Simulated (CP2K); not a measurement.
# PM3 run of CBr2F2 (dibromodifluoromethane)

What is the vertical singlet–triplet gap of CBr2F2 (dibromodifluoromethane) at PM3? 

The results are computed with CP2K 2026.2.

2 further runs of the same task are left out: 2 set aside as unsound or not needed.

**Experimental background.**

NIST CCCBDB quotes, for the gas: dipole moment 0.66 D.

The runs below are set against these values where they give the same quantity.

### 1 The structure to begin with

CBr2F2: 5 atoms, total charge 0, spin state singlet. As SMILES, `FC(F)(Br)Br`. The coordinates come from a PBE0-D4/def2-TZVP relaxation.

Bond lengths: F1–C2 1.324 Å, C2–F3 1.324 Å, C2–Br4 1.933 Å, C2–Br5 1.933 Å. Angles: F1–C2–F3 108.1°, F1–C2–Br4 109.2°, F1–C2–Br5 109.2°, F3–C2–Br4 109.2°, F3–C2–Br5 109.2°, Br4–C2–Br5 111.7°.

### 2 The energy at PM3

The input, run.inp:

```
&GLOBAL
 PROJECT run
 RUN_TYPE ENERGY
 PRINT_LEVEL MEDIUM
&END GLOBAL

&FORCE_EVAL
 METHOD QUICKSTEP
 &DFT
  ! Quickstep
  &QS
   METHOD PM3
   EPS_DEFAULT 1.0E-10
   &SE
    &COULOMB
     CUTOFF [angstrom] 50
     RC_RANGE [angstrom] 0
    &END COULOMB
    &EXCHANGE
     CUTOFF [angstrom] 50
     RC_RANGE [angstrom] 0
    &END EXCHANGE
   &END SE
  &END QS
  &POISSON
   PERIODIC NONE
   POISSON_SOLVER ANALYTIC
  &END POISSON
  &SCF
   SCF_GUESS ATOMIC
   EPS_SCF 1.0E-06
   MAX_SCF 50
   &OT
    MINIMIZER DIIS
    PRECONDITIONER FULL_SINGLE_INVERSE
   &END OT
   &OUTER_SCF
    EPS_SCF 1.0E-06
    MAX_SCF 8
   &END OUTER_SCF
  &END SCF
  &PRINT
   &MOMENTS
    PERIODIC F
    REFERENCE COM
    MAX_MOMENT 1
   &END MOMENTS
   &MO_CUBES
    NLUMO 3
    NHOMO -1
    WRITE_CUBE F
   &END MO_CUBES
   &HIRSHFELD OFF
   &END HIRSHFELD
  &END PRINT
 &END DFT
 &SUBSYS
  &CELL
   ABC 11.9 12.7 12.6
   PERIODIC NONE
  &END CELL
  &COORD
   UNIT bohr
   F     -1.8337902    -0.2142949     1.8638369
   C      0.0090707    -0.1655400     0.1717761
   F      1.7287215    -1.8545772     0.8439517
   Br    -1.3403827    -1.0605143    -3.1031193
   Br     1.5306782     3.1556537     0.1455089
  &END COORD
  &TOPOLOGY
   &CENTER_COORDINATES
   &END CENTER_COORDINATES
  &END TOPOLOGY
 &END SUBSYS
&END FORCE_EVAL
```

The run is started by

```
OMP_NUM_THREADS=1 cp2k.psmp -i run.inp > run.out 2>&1
```

Log (excerpt; [...] marks lines left out):

```text
CP2K| version string:                                       CP2K version 2026.2
[...]
 GLOBAL| Method name                                                        CP2K
[...]
 GLOBAL| Run type                                                         ENERGY
[...]
                             - Atoms:                                          5
[...]
                             - Spherical basis functions:                     20
[...]
 Number of electrons:                                                         32
[...]
     1 OT DIIS     0.80E-01    0.0     0.21933266       -59.6324939723 -5.96E+01
[...]
    19 OT DIIS     0.80E-01    0.0     0.00000088       -62.7180161401 -7.12E-11
  *** SCF run converged in    19 steps ***
  Core-core repulsion energy [eV]:                           2276.97714839654600
  Core Hamiltonian energy [eV]:                             -2925.53845604543221
  Two-electron integral energy [eV]:                        -2116.16540852107482
  Electronic energy [eV]:                                   -3983.62116030596962
  Total energy [eV]:                                        -1706.64401190942385
  Atomic reference energy [eV]:                              1702.71194802568016
  Heat of formation [kcal/mol]:                               -90.67555445336475
[...]
 SE_DIPOLE| Moment [Debye]         -0.03085593      -0.43600227       0.59296982
 SE_DIPOLE| Derivative [a.u.]       0.00000000       0.00000000       0.00000000
 *** WARNING in qs_scf_post_se.F:140 :: Printing of MO cube files not ***
 *** implemented for Semi-Empirical method.                           ***
 ENERGY| Total FORCE_EVAL ( QS ) energy [hartree]            -62.718016140080508
[...]
```

Run time: 1.2 s. Hardware: 1 thread of AMD EPYC 9R45 (Zen 5), shared host; peak memory 0.28 GiB.

### 3 The triplet

The input, qs.inp:

```
&global
 project_name qs
 run_type ENERGY
 print_level MEDIUM
&end global

&force_eval
 method QUICKSTEP
 &dft
  multiplicity 3
  spin_polarized T
  # Quickstep
  &qs
   method PM3
   eps_default 1.0E-10
   &se
    &coulomb
     cutoff [angstrom] 50
     rc_range [angstrom] 0
    &end coulomb
    &exchange
     cutoff [angstrom] 50
     rc_range [angstrom] 0
    &end exchange
   &end se
  &end qs
  # no periodic images
  &poisson
   periodic NONE
   poisson_solver ANALYTIC
  &end poisson
  # self-consistent field
  &scf
   scf_guess ATOMIC
   eps_scf 1.0E-06
   max_scf 50
   &ot
    minimizer DIIS
    preconditioner FULL_SINGLE_INVERSE
   &end ot
   &outer_scf
    eps_scf 1.0E-06
    max_scf 8
   &end outer_scf
  &end scf
  # extra output
  &print
   &moments
    periodic F
    reference COM
    max_moment 1
   &end moments
   &mo_cubes
    nlumo 3
    nhomo -1
    write_cube F
   &end mo_cubes
   &hirshfeld OFF
   &end hirshfeld
  &end print
 &end dft
 &subsys
  &cell
   abc 11.9 12.7 12.6
   periodic NONE
  &end cell
  &coord
   UNIT bohr
   F     -1.8337902    -0.2142949     1.8638369
   C      0.0090707    -0.1655400     0.1717761
   F      1.7287215    -1.8545772     0.8439517
   Br    -1.3403827    -1.0605143    -3.1031193
   Br     1.5306782     3.1556537     0.1455089
  &end coord
  &topology
   &center_coordinates
   &end center_coordinates
  &end topology
 &end subsys
&end force_eval
```

The run is started by

```
OMP_NUM_THREADS=1 cp2k.psmp -i qs.inp > qs.out 2>&1
```

Log (excerpt; [...] marks lines left out):

```text
CP2K| version string:                                       CP2K version 2026.2
[...]
 GLOBAL| Method name                                                        CP2K
[...]
 GLOBAL| Run type                                                         ENERGY
[...]
                             - Atoms:                                          5
[...]
                             - Spherical basis functions:                     20
[...]
 Number of electrons:                                                         17
[...]
     1 OT DIIS     0.80E-01    0.0     0.10047419       -59.9627942017 -6.00E+01
[...]
    42 OT DIIS     0.80E-01    0.0     0.00000091       -62.6293672749 -7.88E-09
  *** SCF run converged in    42 steps ***
  Core-core repulsion energy [eV]:                           2276.97714839654600
  Core Hamiltonian energy [eV]:                             -2916.61429748058526
  Two-electron integral energy [eV]:                        -2129.18920905423420
  Electronic energy [eV]:                                   -3981.20890200770236
  Total energy [eV]:                                        -1704.23175361115682
  Atomic reference energy [eV]:                              1702.71194802568016
  Heat of formation [kcal/mol]:                               -35.04755217588558
[...]
 SE_DIPOLE| Moment [Debye]          1.25911273       0.93480286       2.89493453
 SE_DIPOLE| Derivative [a.u.]       0.00000000       0.00000000       0.00000000
 *** WARNING in qs_scf_post_se.F:140 :: Printing of MO cube files not ***
 *** implemented for Semi-Empirical method.                           ***
 ENERGY| Total FORCE_EVAL ( QS ) energy [hartree]            -62.629367274922338
[...]
```

Wall time 4.8 s (1 thread of AMD EPYC 9R45 (Zen 5), shared host); peak memory 0.28 GiB.

### 4 Outcome

Level: PM3.

| quantity | value |
| --- | --- |
| singlet: total energy | -62.71802 Eh |
| singlet: dipole moment | 0.74 D |
| singlet: heat of formation | -90.7 kcal/mol |
| triplet: total energy | -62.62937 Eh |
| triplet: dipole moment | 3.29 D |
| triplet: heat of formation | -35.0 kcal/mol |
| vertical energy of the triplet above the singlet | 2.412 eV |

**Reading.** At this shape the triplet lies 2.41 eV (56 kcal/mol) above the singlet. Experiment gives 0.66 D for the dipole moment (NIST CCCBDB), so the computed value is 0.08 D (12 %) too high.
